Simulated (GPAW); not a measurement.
# BeCr3 (Pm-3m) in GPAW: notebook

Runs on BeCr3. Level: PBEsol. Tasks: relaxation of cell and atoms.

Everything below comes from runs of GPAW 26.7.0. Logs are shortened: lines on timing, memory, paths and dates and some standing lists are left out, and cuts for length are marked. The log counts tension as positive stress, the text compression.

### Step 1. The structure

Symmetry: Pm-3m, No. 221, cubic system. Conventional cell: a = 3.511 Å, b = 3.511 Å, c = 3.511 Å, α = 90.00°, β = 90.00°, γ = 90.00°. Cr (site symmetry 4/mmm) has 8 Cr at 2.48 Å and 4 Be at 2.48 Å as nearest neighbours. Be (site symmetry m-3m) is surrounded by 12 Cr at 2.48 Å.

The cell comes from a database or a generator and needn't be the stable form of this composition.

### Step 2. Relaxation of cell and atoms, PBEsol, collinear spin, ferromagnetic start, target pressure 2 GPa, at which the enthalpy is minimised

The input, run.py:

```python
from ase.filters import FrechetCellFilter
from ase.io import read, write
from ase.optimize import BFGS
from ase.units import GPa
from gpaw import GPAW, PW, setup_paths

setup_paths.insert(0, '.')

atoms = read('BeCr3.xyz')
atoms.set_initial_magnetic_moments([3.0, 3.0, 3.0, 0.0])

calc = GPAW(mode=PW(800),
            xc='PBEsol',
            kpts={'size': (6, 6, 6), 'gamma': True},
            occupations={'name': 'fermi-dirac', 'width': 0.05},
            nbands=25,
            convergence={'density': 1e-05, 'forces': 0.0001},
            maxiter=150,
            txt='gpaw.txt')
atoms.calc = calc
opt = BFGS(FrechetCellFilter(atoms, scalar_pressure=2 * GPa), trajectory='relax.traj', logfile='-')
done = opt.run(fmax=0.02, steps=60)
calc.write('gs.gpw')
write('result.traj', atoms)
print('Converged:', done)
print('Cell:', atoms.cell.cellpar().round(4))
print('Volume:', round(atoms.get_volume(), 4))
print(atoms.get_scaled_positions().round(5))
```

The input, BeCr3.xyz:

```xyz
4
Lattice="3.5112140000 0.0000000000 0.0000000000 0.0000000000 3.5112140000 0.0000000000 0.0000000000 0.0000000000 3.5112140000" Properties=species:S:1:pos:R:3 pbc="T T T"
Cr     1.7556070000      1.7556070000      0.0000000000
Cr     1.7556070000      0.0000000000      1.7556070000
Cr     0.0000000000      1.7556070000      1.7556070000
Be     0.0000000000      0.0000000000      0.0000000000
```

Potentials or basis: PAW data sets generated in the run's folder for this functional, pw.

The run is started by

```console
$ gpaw-setup -f PBEsol Be Cr
$ OMP_NUM_THREADS=1 python run.py
```

gpaw.txt:

```text
__  _  _
 | _ |_)|_||  |
 |__||  | ||/\| - 26.7.0

Input parameters:
  mode=PW(ecut=800.0),
  convergence={'density': 1e-05, 'forces': 0.0001},
  kpts=MonkhorstPack(size=(6, 6, 6), gamma=True),
  maxiter=150,
  nbands=25,
  occupations=Occupations(name='fermi-dirac', width=0.05),
  xc=XC(name='PBEsol')

Diagonalizing LCAO Hamiltonian
Converting LCAO to pw mode
   .--------.
  /|        |
 * |        |
 |Cr        |
 | .-Cr-----.
 |/    Cr  /
 Be-------*

Atoms  # Å, Bohr magnetons
|   | symbol |        x |        y |        z |    initial magnetic moments |
|---|--------|----------|----------|----------|-----------------------------|
| 0 |     Cr | 1.755607 | 1.755607 | 0.000000 | ( 0.0000,  0.0000,  3.0000) |
| 1 |     Cr | 1.755607 | 0.000000 | 1.755607 | ( 0.0000,  0.0000,  3.0000) |
| 2 |     Cr | 0.000000 | 1.755607 | 1.755607 | ( 0.0000,  0.0000,  3.0000) |
| 3 |     Be | 0.000000 | 0.000000 | 0.000000 | ( 0.0000,  0.0000,  0.0000) |

Unit cell  # Å
| periodic |        x |        y |        z |  lengths |    angles |
|----------|----------|----------|----------|----------|-----------|
|      yes | 3.511214 | 0.000000 | 0.000000 | 3.511214 | 90.000000 |
|      yes | 0.000000 | 3.511214 | 0.000000 | 3.511214 | 90.000000 |
|      yes | 0.000000 | 0.000000 | 3.511214 | 3.511214 | 90.000000 |

Number of symmetries: 48
Symmetry operations  # r_c * U_cc + t_c -> r_c
|    | kind |            matrix            |
|----|------|------------------------------|
|  0 |  E   |  1, 0, 0,  0, 1, 0,  0, 0, 1 |
|  1 |  σ   |  1, 0, 0,  0, 1, 0,  0, 0,-1 |
|  2 |  σ   |  1, 0, 0,  0, 0, 1,  0, 1, 0 |
|  3 |  C4  |  1, 0, 0,  0, 0, 1,  0,-1, 0 |
|  4 |  C4  |  1, 0, 0,  0, 0,-1,  0, 1, 0 |
|  5 |  σ   |  1, 0, 0,  0, 0,-1,  0,-1, 0 |
|  6 |  σ   |  1, 0, 0,  0,-1, 0,  0, 0, 1 |
|  7 |  C2  |  1, 0, 0,  0,-1, 0,  0, 0,-1 |
|  8 |  σ   |  0, 1, 0,  1, 0, 0,  0, 0, 1 |
[... 209 lines left out ...]
Total magnetic moment: (0.000000, 0.000000, -0.000002)

Local magnetic moments
|        x |        y |         z |
|----------|----------|-----------|
| 0.000000 | 0.000000 | -0.000001 |  # Cr   0
| 0.000000 | 0.000000 | -0.000001 |  # Cr   1
| 0.000000 | 0.000000 | -0.000001 |  # Cr   2
| 0.000000 | 0.000000 |  0.000000 |  # Be   3

Fermi level: 10.036
Eigenvalues  # (at kpt = [0.000, 0.000, 0.000])
| band index |      eig [eV] | occ [0-1] |      eig [eV] | occ [0-1] |
|------------|---------------|-----------|---------------|-----------|
|          0 |         1.723 |     1.000 |         1.723 |     1.000 |
|          1 |         5.098 |     1.000 |         5.098 |     1.000 |
|          2 |         7.053 |     1.000 |         7.053 |     1.000 |
|          3 |         7.053 |     1.000 |         7.053 |     1.000 |
|          4 |         7.175 |     1.000 |         7.175 |     1.000 |
|          5 |         7.175 |     1.000 |         7.175 |     1.000 |
|          6 |         7.175 |     1.000 |         7.175 |     1.000 |
|          7 |        10.617 |     0.000 |        10.617 |     0.000 |
[... 13 lines left out ...]
Stress tensor  # eV/Ang^3
|        x |        y |        z |
|----------|----------|----------|
| 0.051233 | 0.000000 | 0.000000 |
| 0.000000 | 0.051233 | 0.000000 |
| 0.000000 | 0.000000 | 0.051233 |

Forces  # eV/Ang
|        x |        y |       z |
|----------|----------|---------|
| -0.00000 |  0.00000 | 0.00000 |  # Cr   0
|  0.00000 |  0.00000 | 0.00000 |  # Cr   1
| -0.00000 |  0.00000 | 0.00000 |  # Cr   2
| -0.00000 | -0.00000 | 0.00000 |  # Be   3

Interpolating wave functions to new cell

        Cr
            Cr
             Cr
       Be

Atoms  # Å, Bohr magnetons
|   | symbol |         x |         y |        z |    initial magnetic moments |
|---|--------|-----------|-----------|----------|-----------------------------|
| 0 |     Cr |  1.751289 |  1.751289 | 0.000000 | ( 0.0000,  0.0000, -0.0000) |
| 1 |     Cr |  1.751289 | -0.000000 | 1.751289 | ( 0.0000,  0.0000, -0.0000) |
| 2 |     Cr | -0.000000 |  1.751289 | 1.751289 | ( 0.0000,  0.0000, -0.0000) |
[... 201 lines left out ...]
|iter:   4| |  -33.789281c| -5.03 | -3.03 |      |  -0.0000|
|iter:   5| |  -33.789346c| -4.90 | -3.26 |      |  +0.0000|
|iter:   6| |  -33.789353c| -5.99 | -3.78 |      |  +0.0000|
|iter:   7| |  -33.789353c| -6.89 | -4.63 |      |  +0.0000|
|iter:   8| |  -33.789354c| -7.54c| -4.98 |      |  +0.0000|
|iter:   9| |  -33.789354c| -7.73c| -5.72c|      |  +0.0000|
|iter:  10| |  -33.789354c| -8.23c| -6.22c|-29.77c|  +0.0000|

Converged in 10 steps
Energy contributions relative to reference atoms: (reference = -86054.898870)
[... 15 lines left out ...]
Total magnetic moment: (0.000000, 0.000000, 0.000000)

Local magnetic moments
|        x |        y |         z |
|----------|----------|-----------|
| 0.000000 | 0.000000 | -0.000000 |  # Cr   0
| 0.000000 | 0.000000 | -0.000000 |  # Cr   1
| 0.000000 | 0.000000 | -0.000000 |  # Cr   2
| 0.000000 | 0.000000 |  0.000000 |  # Be   3

Fermi level: 10.134
Eigenvalues  # (at kpt = [0.000, 0.000, 0.000])
| band index |      eig [eV] | occ [0-1] |      eig [eV] | occ [0-1] |
|------------|---------------|-----------|---------------|-----------|
|          0 |         1.790 |     1.000 |         1.790 |     1.000 |
|          1 |         5.150 |     1.000 |         5.150 |     1.000 |
|          2 |         7.123 |     1.000 |         7.123 |     1.000 |
|          3 |         7.123 |     1.000 |         7.123 |     1.000 |
|          4 |         7.243 |     1.000 |         7.243 |     1.000 |
|          5 |         7.243 |     1.000 |         7.243 |     1.000 |
|          6 |         7.243 |     1.000 |         7.243 |     1.000 |
|          7 |        10.721 |     0.000 |        10.721 |     0.000 |
[... 13 lines left out ...]
Stress tensor  # eV/Ang^3
|        x |        y |        z |
|----------|----------|----------|
| 0.041883 | 0.000000 | 0.000000 |
| 0.000000 | 0.041883 | 0.000000 |
| 0.000000 | 0.000000 | 0.041883 |

Forces  # eV/Ang
|       x |       y |       z |
|---------|---------|---------|
| 0.00000 | 0.00000 | 0.00000 |  # Cr   0
| 0.00000 | 0.00000 | 0.00000 |  # Cr   1
| 0.00000 | 0.00000 | 0.00000 |  # Cr   2
| 0.00000 | 0.00000 | 0.00000 |  # Be   3

Interpolating wave functions to new cell

        Cr
            Cr
             Cr
       Be

Atoms  # Å, Bohr magnetons
|   | symbol |         x |         y |         z |    initial magnetic moments |
|---|--------|-----------|-----------|-----------|-----------------------------|
| 0 |     Cr |  1.727581 |  1.727581 |  0.000000 | ( 0.0000,  0.0000, -0.0000) |
| 1 |     Cr |  1.727581 | -0.000000 |  1.727581 | ( 0.0000,  0.0000, -0.0000) |
| 2 |     Cr | -0.000000 |  1.727581 |  1.727581 | ( 0.0000,  0.0000, -0.0000) |
| 3 |     Be | -0.000000 | -0.000000 | -0.000000 | ( 0.0000,  0.0000,  0.0000) |

Unit cell  # Å
| periodic |         x |         y |        z |  lengths |    angles |
|----------|-----------|-----------|----------|----------|-----------|
|      yes |  3.455161 | -0.000000 | 0.000000 | 3.455161 | 90.000000 |
|      yes | -0.000000 |  3.455161 | 0.000000 | 3.455161 | 90.000000 |
|      yes |  0.000000 | -0.000000 | 3.455161 | 3.455161 | 90.000000 |

Number of symmetries: 48
Symmetry operations  # r_c * U_cc + t_c -> r_c
|    | kind |            matrix            |
|----|------|------------------------------|
|  0 |  E   |  1, 0, 0,  0, 1, 0,  0, 0, 1 |
|  1 |  σ   |  1, 0, 0,  0, 1, 0,  0, 0,-1 |
|  2 |  σ   |  1, 0, 0,  0, 0, 1,  0, 1, 0 |
|  3 |  C4  |  1, 0, 0,  0, 0, 1,  0,-1, 0 |
|  4 |  C4  |  1, 0, 0,  0, 0,-1,  0, 1, 0 |
|  5 |  σ   |  1, 0, 0,  0, 0,-1,  0,-1, 0 |
|  6 |  σ   |  1, 0, 0,  0,-1, 0,  0, 0, 1 |
|  7 |  C2  |  1, 0, 0,  0,-1, 0,  0, 0,-1 |
|  8 |  σ   |  0, 1, 0,  1, 0, 0,  0, 0, 1 |
[... 173 lines left out ...]
SCF iterations
|iter     | |      energy | eigst |  dens |force |  magmom |
|---------|-|-------------|-------|-------|------|---------|
|iter:   1| |  -33.898006 | -1.24 |       |      |  +0.0000|
|iter:   2| |  -33.868032 | -2.90 | -1.41 |      |  +0.0000|
|iter:   3| |  -33.806085 | -2.01 | -1.48 |      |  -0.0000|
|iter:   4| |  -33.808223 | -3.54 | -2.31 |      |  -0.0000|
|iter:   5| |  -33.810304c| -3.41 | -2.54 |      |  +0.0000|
|iter:   6| |  -33.810453c| -4.49 | -3.05 |      |  +0.0000|
|iter:   7| |  -33.810457c| -5.39 | -3.92 |      |  +0.0000|
|iter:   8| |  -33.810458c| -6.05 | -4.23 |      |  +0.0000|
|iter:   9| |  -33.810458c| -6.87 | -5.16c|      |  +0.0000|
|iter:  10| |  -33.810458c| -7.47c| -5.69c|      |  +0.0000|
|iter:  11| |  -33.810458c| -7.83c| -5.66c|-28.84c|  +0.0000|

Converged in 11 steps
Energy contributions relative to reference atoms: (reference = -86054.898870)
[... 47 lines left out ...]
No gap
No difference between direct/indirect transitions

Stress tensor  # eV/Ang^3
|         x |         y |         z |
|-----------|-----------|-----------|
| -0.015329 |  0.000000 |  0.000000 |
|  0.000000 | -0.015329 |  0.000000 |
|  0.000000 |  0.000000 | -0.015329 |

Forces  # eV/Ang
|        x |        y |        z |
|----------|----------|----------|
| -0.00000 | -0.00000 | -0.00000 |  # Cr   0
| -0.00000 | -0.00000 |  0.00000 |  # Cr   1
| -0.00000 |  0.00000 |  0.00000 |  # Cr   2
|  0.00000 | -0.00000 |  0.00000 |  # Be   3

Interpolating wave functions to new cell

        Cr
            Cr
             Cr
       Be

Atoms  # Å, Bohr magnetons
|   | symbol |         x |         y |         z |    initial magnetic moments |
|---|--------|-----------|-----------|-----------|-----------------------------|
| 0 |     Cr |  1.728708 |  1.728708 | -0.000000 | ( 0.0000,  0.0000,  0.0000) |
| 1 |     Cr |  1.728708 | -0.000000 |  1.728708 | ( 0.0000,  0.0000,  0.0000) |
| 2 |     Cr | -0.000000 |  1.728708 |  1.728708 | ( 0.0000,  0.0000,  0.0000) |
| 3 |     Be |  0.000000 | -0.000000 | -0.000000 | ( 0.0000,  0.0000,  0.0000) |

Unit cell  # Å
| periodic |         x |         y |         z |  lengths |    angles |
|----------|-----------|-----------|-----------|----------|-----------|
|      yes |  3.457416 | -0.000000 |  0.000000 | 3.457416 | 90.000000 |
|      yes | -0.000000 |  3.457416 | -0.000000 | 3.457416 | 90.000000 |
|      yes |  0.000000 |  0.000000 |  3.457416 | 3.457416 | 90.000000 |

Number of symmetries: 48
Symmetry operations  # r_c * U_cc + t_c -> r_c
|    | kind |            matrix            |
|----|------|------------------------------|
|  0 |  E   |  1, 0, 0,  0, 1, 0,  0, 0, 1 |
|  1 |  σ   |  1, 0, 0,  0, 1, 0,  0, 0,-1 |
|  2 |  σ   |  1, 0, 0,  0, 0, 1,  0, 1, 0 |
|  3 |  C4  |  1, 0, 0,  0, 0, 1,  0,-1, 0 |
|  4 |  C4  |  1, 0, 0,  0, 0,-1,  0, 1, 0 |
|  5 |  σ   |  1, 0, 0,  0, 0,-1,  0,-1, 0 |
|  6 |  σ   |  1, 0, 0,  0,-1, 0,  0, 0, 1 |
|  7 |  C2  |  1, 0, 0,  0,-1, 0,  0, 0,-1 |
|  8 |  σ   |  0, 1, 0,  1, 0, 0,  0, 0, 1 |
[... 234 lines left out ...]
No gap
No difference between direct/indirect transitions

Stress tensor  # eV/Ang^3
|         x |         y |         z |
|-----------|-----------|-----------|
| -0.012362 | -0.000000 |  0.000000 |
| -0.000000 | -0.012362 |  0.000000 |
|  0.000000 |  0.000000 | -0.012362 |

Forces  # eV/Ang
|        x |        y |       z |
|----------|----------|---------|
| -0.00000 | -0.00000 | 0.00000 |  # Cr   0
|  0.00000 | -0.00000 | 0.00000 |  # Cr   1
|  0.00000 | -0.00000 | 0.00000 |  # Cr   2
|  0.00000 | -0.00000 | 0.00000 |  # Be   3

# Writing to gs.gpw (mode='')
```

Wall time 2.6 min (1 thread of Arm Neoverse V2, shared host); peak memory 0.3 GiB.

What came out:

- Free energy: -33.8256 eV
- Relaxed volume: 10.33 Å³/atom
- Relaxed cell: a = 3.457 Å, b = 3.457 Å, c = 3.457 Å, α = 90.00°, β = 90.00°, γ = 90.00°
- Space group after relaxing (to 0.05 Å): Pm-3m (No. 221)
- Energy change on relaxing (the enthalpy is what falls): -9.2 meV/atom
- Ionic steps: 4
- Pressure after relaxing: 2.0 GPa
- Band gap on the k mesh: none (metal or under the smearing width)
- Net moment: 0.00 μB per cell

Step by step:
| step | energy change (eV) | largest force (eV/Å) | pressure (GPa) | volume (Å³) |
| --- | --- | --- | --- | --- |
| 1 | 0.0000 | 0.0000 | -8.21 | 43.29 |
| 2 | -0.0143 | 0.0000 | -6.71 | 42.97 |
| 3 | -0.0354 | 0.0000 | 2.46 | 41.25 |
| 4 | -0.0367 | 0.0000 | 1.98 | 41.33 |

Final structure:
```
Cr Be
1.0
     3.45742    0.00000    0.00000
     0.00000    3.45742    0.00000
     0.00000    0.00000    3.45742
Cr Be
3 1
Direct
  0.50000 0.50000 0.00000
  0.50000 0.00000 0.50000
  0.00000 0.50000 0.50000
  0.00000 0.00000 0.00000
```

Levels at points of the mesh, in eV from the Fermi level:
Spin up:
| k point | band 7 | band 8 | band 9 | band 10 | band 11 | band 12 | band 13 | band 14 |
| --- | --- | --- | --- | --- | --- | --- | --- | --- |
| (0.00, 0.00, 0.00) | -3.05 | 0.62 | 0.62 | 0.62 | 1.86 | 1.86 | 1.91 | 1.91 |
| (0.50, 0.00, 0.00) | -1.49 | -0.76 | -0.76 | -0.15 | -0.12 | 0.40 | 0.77 | 0.77 |
| (0.50, 0.50, 0.00) | -1.79 | -1.79 | -0.60 | -0.60 | 0.31 | 0.31 | 0.40 | 1.26 |
| (0.50, 0.50, 0.50) | -0.95 | -0.86 | -0.86 | -0.86 | 0.47 | 0.47 | 0.47 | 1.22 |
Spin down:
```csv
k point,band 6,band 7,band 8,band 9,band 10,band 11,band 12,band 13,band 14,band 15
"(0.00, 0.00, 0.00)",-3.05,-3.05,0.62,0.62,0.62,1.86,1.86,1.91,1.91,1.91
"(0.50, 0.00, 0.00)",-2.52,-1.49,-0.76,-0.76,-0.15,-0.12,0.40,0.77,0.77,1.14
"(0.50, 0.50, 0.00)",-1.89,-1.79,-1.79,-0.60,-0.60,0.31,0.31,0.40,1.26,1.34
"(0.50, 0.50, 0.50)",-0.95,-0.95,-0.86,-0.86,-0.86,0.47,0.47,0.47,1.22,1.23
```

Caveat: each step starts from the last one's moments, so a moment once lost doesn't come back; the starting moments collapsed, and a magnetic state may lie lower; the real-space grid changes only in steps as the cell moves.

### Step 3. Relaxation of cell and atoms, PBEsol, collinear spin, ferromagnetic start, target pressure 5 GPa, at which the enthalpy is minimised

run.py: that of step 2 with these lines changed.

```diff
@@ -1,3 +1,4 @@
+from ase import Atoms
 from ase.filters import FrechetCellFilter
-from ase.io import read, write
+from ase.io import write
 from ase.optimize import BFGS
@@ -8,3 +9,11 @@
 
-atoms = read('BeCr3.xyz')
+atoms = Atoms(['Cr', 'Cr', 'Cr', 'Be'],
+              cell=[[3.511214, 0.0, 0.0],
+                    [0.0, 3.511214, 0.0],
+                    [0.0, 0.0, 3.511214]],
+              scaled_positions=[[0.5, 0.5, 0.0],
+                                [0.5, 0.0, 0.5],
+                                [0.0, 0.5, 0.5],
+                                [0.0, 0.0, 0.0]],
+              pbc=True)
 atoms.set_initial_magnetic_moments([3.0, 3.0, 3.0, 0.0])
@@ -20,3 +29,3 @@
 atoms.calc = calc
-opt = BFGS(FrechetCellFilter(atoms, scalar_pressure=2 * GPa), trajectory='relax.traj', logfile='-')
+opt = BFGS(FrechetCellFilter(atoms, scalar_pressure=5 * GPa), trajectory='relax.traj', logfile='-')
 done = opt.run(fmax=0.02, steps=60)
```

Potentials or basis: PAW data sets generated in the run's folder for this functional, pw.

The run is started by

```console
$ gpaw-setup -f PBEsol Be Cr
$ OMP_NUM_THREADS=1 python run.py
```

Wall time 2.7 min (1 thread of Arm Neoverse V2, shared host); peak memory 0.26 GiB.

Results (log left out):

| Quantity | Value |
| --- | --- |
| Free energy | -33.8139 eV |
| Relaxed volume | 10.21 Å³/atom |
| Relaxed cell | a = 3.444 Å, b = 3.444 Å, c = 3.444 Å, α = 90.00°, β = 90.00°, γ = 90.00° |
| Space group after relaxing (to 0.05 Å) | Pm-3m (No. 221) |
| Energy change on relaxing (the enthalpy is what falls) | -6.3 meV/atom |
| Ionic steps | 4 |
| Pressure after relaxing | 5.0 GPa |
| Band gap on the k mesh | none (metal or under the smearing width) |
| Net moment | 0.00 μB per cell |

The path:
```
step  energy change (eV)  largest force (eV/Å)  pressure (GPa)  volume (Å³)
   1              0.0000                0.0000           -8.21        43.29
   2             -0.0179                0.0000           -6.26        42.88
   3             -0.0205                0.0000            5.76        40.71
   4             -0.0250                0.0000            4.96        40.83
```

Final structure:
```
Cr Be
1.0
     3.44356    0.00000    0.00000
     0.00000    3.44356    0.00000
     0.00000    0.00000    3.44356
Cr Be
3 1
Direct
  0.50000 0.50000 0.00000
  0.50000 0.00000 0.50000
  0.00000 0.50000 0.50000
  0.00000 0.00000 0.00000
```

Levels at points of the mesh, in eV from the Fermi level:
Spin up:
| k point | band 7 | band 8 | band 9 | band 10 | band 11 | band 12 | band 13 | band 14 |
| --- | --- | --- | --- | --- | --- | --- | --- | --- |
| (0.00, 0.00, 0.00) | -3.10 | 0.63 | 0.63 | 0.63 | 1.89 | 1.89 | 1.93 | 1.93 |
| (0.50, 0.00, 0.00) | -1.52 | -0.76 | -0.76 | -0.15 | -0.12 | 0.40 | 0.79 | 0.79 |
| (0.50, 0.50, 0.00) | -1.82 | -1.82 | -0.61 | -0.61 | 0.32 | 0.32 | 0.41 | 1.28 |
| (0.50, 0.50, 0.50) | -0.95 | -0.87 | -0.87 | -0.87 | 0.47 | 0.47 | 0.47 | 1.25 |
Spin down:
```
           k point  band 6  band 7  band 8  band 9  band 10  band 11  band 12  band 13  band 14  band 15
(0.00, 0.00, 0.00)   -3.10   -3.10    0.63    0.63     0.63     1.89     1.89     1.93     1.93     1.93
(0.50, 0.00, 0.00)   -2.56   -1.52   -0.76   -0.76    -0.15    -0.12     0.40     0.79     0.79     1.16
(0.50, 0.50, 0.00)   -1.91   -1.82   -1.82   -0.61    -0.61     0.32     0.32     0.41     1.28     1.37
(0.50, 0.50, 0.50)   -0.95   -0.95   -0.87   -0.87    -0.87     0.47     0.47     0.47     1.25     1.25
```

Caveat: each step starts from the last one's moments, so a moment once lost doesn't come back; the starting moments collapsed, and a magnetic state may lie lower; the real-space grid changes only in steps as the cell moves.

[end of part 1 of 2]
